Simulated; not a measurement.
# C₂H₆BF₂N: a spread of methods and bases, part 2 of 2

Gaussian basis; the settings change from run to run. Earlier steps stand in the parts before.

## 8. SVWN5/6-31G*

This run has atoms shaken by 0.03 Å, density fitting with def2-universal-jkfit.

The input, in.yaml:

```yaml
crystal:
  periodic: [false, false, false]
  atoms:
    - {symbol: C, position_ang: [-0.665119, -0.848195, -0.786841]}
    - {symbol: N, position_ang: [-0.016450, 0.133008, 0.049858]}
    - {symbol: C, position_ang: [1.050938, -0.266628, 0.791092]}
    - {symbol: B, position_ang: [-0.470173, 1.426852, 0.006070]}
    - {symbol: F, position_ang: [0.068050, 2.351958, 0.779821]}
    - {symbol: F, position_ang: [-1.511456, 1.812597, -0.688806]}
    - {symbol: H, position_ang: [0.050284, -1.311442, -1.476630]}
    - {symbol: H, position_ang: [-1.525668, -0.469314, -1.329775]}
    - {symbol: H, position_ang: [-1.038030, -1.652527, -0.188675]}
    - {symbol: H, position_ang: [1.506677, 0.524886, 1.371081]}
    - {symbol: H, position_ang: [1.894571, -0.728295, 0.165380]}
    - {symbol: H, position_ang: [0.729131, -1.119349, 1.497487]}
basis:
  gaussian: {orbitals: "6-31G*", fitting: {mean_field: def2-universal-jkfit}}
hamiltonian: {xc: {name: SVWN5}}
```

Run with:

```
$ dft run in.yaml --threads 4 --pin off --events-out ev --progress --plain --max-ram 10444MiB
```

Log:

```text
Functional definition: SVWN5
  name "SVWN5"
  cite "Dirac, Proc. Camb. Phil. Soc. 26, 376 (1930) doi:10.1017/S0305004100016108"
  cite "Slater, Phys. Rev. 81, 385 (1951) doi:10.1103/PhysRev.81.385"
  cite "Vosko, Wilk & Nusair, Can. J. Phys. 58, 1200 (1980) doi:10.1139/p80-159"
  exchange = slater_x
  correlation = vwn5_c
564 factors; integrals over basis functions are off by at most 5.2e-2 eV
mean field evaluation 1: about -9691.4058 eV, gradient 6.9e1 eV
mean field evaluation 2: about -9671.3955 eV, gradient 1.1e2 eV
mean field evaluation 4: about -9701.3471 eV, gradient 6.6e0 eV
mean field evaluation 8: about -9701.4126 eV, gradient 1.9e-1 eV
mean field evaluation 16: about -9701.4127 eV, gradient 4.1e-5 eV
mean field -9701.41269432 eV, -356.5203406627 hartree, gradient 4.1e-5 eV, S^2 0.000000; 0 other end points of the search recorded, 0 dependent functions left out
reference -9701.41271592 eV, -356.5203414564 hartree; 24, 24 occupied and 78, 78 virtual orbitals, 564 factors
Total energy: -9701.41271592 eV, -356.5203414564 hartree
```

Run time: 0.55 s. Hardware: 4 threads of Arm Neoverse V1, shared host.

## 9. PBEsol/cc-pVDZ

Set apart from the defaults: a grid of angular degree 23, finite nuclei.

The input, in.yaml:

```yaml
crystal:
  periodic: [false, false, false]
  atoms:
    - {symbol: C, position_ang: [-0.660004, -0.879709, -0.803097]}
    - {symbol: N, position_ang: [-0.045030, 0.146605, 0.003790]}
    - {symbol: C, position_ang: [1.070789, -0.301012, 0.802017]}
    - {symbol: B, position_ang: [-0.492855, 1.465015, 0.011348]}
    - {symbol: F, position_ang: [0.091503, 2.396705, 0.765269]}
    - {symbol: F, position_ang: [-1.526357, 1.855763, -0.735050]}
    - {symbol: H, position_ang: [0.063966, -1.310434, -1.504348]}
    - {symbol: H, position_ang: [-1.489036, -0.464805, -1.373582]}
    - {symbol: H, position_ang: [-1.042042, -1.692876, -0.175232]}
    - {symbol: H, position_ang: [1.478086, 0.527258, 1.379051]}
    - {symbol: H, position_ang: [1.866447, -0.707259, 0.166948]}
    - {symbol: H, position_ang: [0.761533, -1.090351, 1.496786]}
basis:
  gaussian: {orbitals: cc-pVDZ, final_grid: {core_spheres: 8, valence_spheres: 7, degree: 23}, nuclear_model: gaussian}
hamiltonian: {xc: {name: PBEsol}}
output: {forces: true}
```

Same command.

Log:

```text
Functional definition: PBEsol
  name "PBEsol"
  cite "Perdew et al., Phys. Rev. Lett. 100, 136406 (2008) doi:10.1103/PhysRevLett.100.136406"
  cite "Perdew, Burke & Ernzerhof, Phys. Rev. Lett. 77, 3865 (1996) doi:10.1103/PhysRevLett.77.3865"
  parent pbesol
  exchange = pbesol_x
  correlation = pbesol_c
1332 factors; their error is unknown
mean field evaluation 1: about -9721.6215 eV, gradient 6.5e1 eV
mean field evaluation 2: about -9703.7346 eV, gradient 1.1e2 eV
mean field evaluation 4: about -9730.9530 eV, gradient 6.3e0 eV
mean field evaluation 8: about -9731.0133 eV, gradient 1.9e-1 eV
mean field evaluation 16: about -9730.9574 eV, gradient 1.4e-4 eV
mean field -9730.95740245 eV, -357.6060886602 hartree, gradient 4.4e-5 eV, S^2 0.000000; 0 other end points of the search recorded, 0 dependent functions left out
the calculation of the forces begins
reference -9730.95744812 eV, -357.6060903385 hartree; 24, 24 occupied and 90, 90 virtual orbitals, 1332 factors
Total energy: -9730.95744812 eV, -357.6060903385 hartree
Atom 0 at    -0.660004    -0.879709    -0.803097 Å, force     0.237357     0.423064     0.319039 eV/Å
Atom 1 at    -0.045030     0.146605     0.003790 Å, force     0.101190    -0.297697    -0.001792 eV/Å
Atom 2 at     1.070789    -0.301012     0.802017 Å, force    -0.447009     0.194188    -0.315575 eV/Å
Atom 3 at    -0.492855     1.465015     0.011348 Å, force     0.082328    -0.241943    -0.001608 eV/Å
Atom 4 at     0.091503     2.396705     0.765269 Å, force     0.382287     0.483382     0.457094 eV/Å
Atom 5 at    -1.526357     1.855763    -0.735050 Å, force    -0.599276     0.155184    -0.453290 eV/Å
Atom 6 at     0.063966    -1.310434    -1.504348 Å, force     0.410512    -0.285903    -0.421186 eV/Å
Atom 7 at    -1.489036    -0.464805    -1.373582 Å, force    -0.492748     0.290247    -0.326284 eV/Å
Atom 8 at    -1.042042    -1.692876    -0.175232 Å, force    -0.227132    -0.506539     0.345819 eV/Å
Atom 9 at     1.478086     0.527258     1.379051 Å, force     0.215382     0.527023     0.330769 eV/Å
Atom 10 at     1.866447    -0.707259     0.166948 Å, force     0.487291    -0.259923    -0.349974 eV/Å
Atom 11 at     0.761533    -1.090351     1.496786 Å, force    -0.150183    -0.481083     0.416989 eV/Å
Dipole moment:     0.167265    -0.492340    -0.002855 e Å
```

Run time: 0.85 s. Hardware: 4 threads of Arm Neoverse V1, shared host.

Largest force 0.767 eV/Å, dipole 2.50 D.

## 10. wB97X/def2-TZVPP

Set apart from the defaults: density fitting with def2-universal-jkfit, finite nuclei, high accuracy.

in.yaml: that of step 9 with these lines changed.

```diff
@@ -16,4 +16,4 @@
 basis:
-  gaussian: {orbitals: cc-pVDZ, final_grid: {core_spheres: 8, valence_spheres: 7, degree: 23}, nuclear_model: gaussian}
-hamiltonian: {xc: {name: PBEsol}}
-output: {forces: true}
+  gaussian: {orbitals: def2-TZVPP, fitting: {mean_field: def2-universal-jkfit}, nuclear_model: gaussian}
+hamiltonian: {xc: {name: wB97X}}
+accuracy: high
```

Same command.

Log:

```text
Functional definition: wB97X
  name "wB97X"
  cite "Chai & Head-Gordon, J. Chem. Phys. 128, 084106 (2008) doi:10.1063/1.2834918"
  cite "Becke, J. Chem. Phys. 107, 8554 (1997) doi:10.1063/1.475007"
  parameter omega = 0.3/bohr
  parameter cx = 0.157706
  parameter cx1 = 0.726479
  parameter cx2 = 1.04760
  parameter cx3 = -5.70635
  parameter cx4 = 13.2794
  parameter css1 = -4.33879
  parameter css2 = 18.2308
  parameter css3 = -31.7430
  parameter css4 = 17.2901
  parameter cos1 = 2.37031
  parameter cos2 = -11.3995
  parameter cos3 = 6.58405
  parameter cos4 = -3.78132
  # The coefficients of nought are those of the uniform gas.
  exchange = spin_sum(e_x_unif_sr(omega)*poly(b97_u_x, 1 - cx, cx1, cx2, cx3, cx4)) + cx*exact_x_sr(omega)
      + exact_x_lr(omega)
  correlation = spin_sum(e_c_pw_same_spin*poly(b97_u_same, 1, css1, css2, css3, css4))
      + integral(e_c_pw_opposite_spin*poly(b97_u_opposite, 1, cos1, cos2, cos3, cos4))
564 factors; integrals over basis functions are off by at most 1.6e0 eV
564 factors; integrals over basis functions are off by at most 1.9e-7 eV
mean field evaluation 1: about -9772.9025 eV, gradient 5.4e1 eV
mean field evaluation 2: about -9774.5182 eV, gradient 4.9e1 eV
mean field evaluation 4: about -9778.1806 eV, gradient 1.6e0 eV
mean field evaluation 8: about -9778.1909 eV, gradient 9.7e-2 eV
mean field evaluation 16: about -9778.1909 eV, gradient 1.2e-5 eV
mean field -9778.19091167 eV, -359.3418881079 hartree, gradient 2.3e-8 eV, S^2 0.000000; 0 other end points of the search recorded, 0 dependent functions left out
reference -9778.19090771 eV, -359.3418879625 hartree; 24, 24 occupied and 246, 246 virtual orbitals, 564 factors
Total energy: -9778.19090771 eV, -359.3418879625 hartree
```

It took 24 s on 4 threads of Arm Neoverse V1, shared host; peak memory 0.96 GiB.

## 11. All runs side by side

| level | charge | multiplicity | geometry | functions | energy (eV) | time |
| --- | --- | --- | --- | --- | --- | --- |
| B97M-V/aug-pcseg-2 | 0 | 1 | shaken | 414 | -9774.102 | 11 s |
| r2SCANh/6-31G | 0 | 1 | shaken | 66 | -9767.636 | 2.2 s |
| PBE0/6-31G* | 0 | 3 | relaxed | 102 | -9758.598 | 7 s |
| RPA/def2-TZVP | 0 | 1 | shaken | 222 | -9765.460 | 9 s |
| B2PLYP/def2-mTZVPP | 0 | 1 | scaled | 159 | -9760.223 | 26 s |
| wB97/def2-mTZVP | 0 | 1 | relaxed | 132 | -9778.257 | 15 s |
| SVWN5/6-31G* | 0 | 1 | shaken | 102 | -9701.413 | 0.55 s |
| PBEsol/cc-pVDZ | 0 | 1 | relaxed | 114 | -9730.957 | 0.85 s |
| wB97X/def2-TZVPP | 0 | 1 | relaxed | 270 | -9778.191 | 24 s |

## 12. Results

The summary covers parts 1 to 2.

| quantity | value |
| --- | --- |
| runs | 9 |
| quickest | SVWN5/6-31G*, 0.55 s |
| slowest | B2PLYP/def2-mTZVPP, 26 s |
| spread of total energies, same state and geometry | 47.3 eV |

Run time spans a factor of 47, from SVWN5/6-31G* to B2PLYP/def2-mTZVPP. The jobs differ in tasks and options as well as level. The totals spread over 47 eV; they can't be compared across methods or bases. At the PBE0-D4/def2-TZVP geometry and in the same state, runs without warnings or point charges leave forces up to 0.77 eV/Å (PBEsol/cc-pVDZ), against 6.2 eV/Å where the atoms were moved.
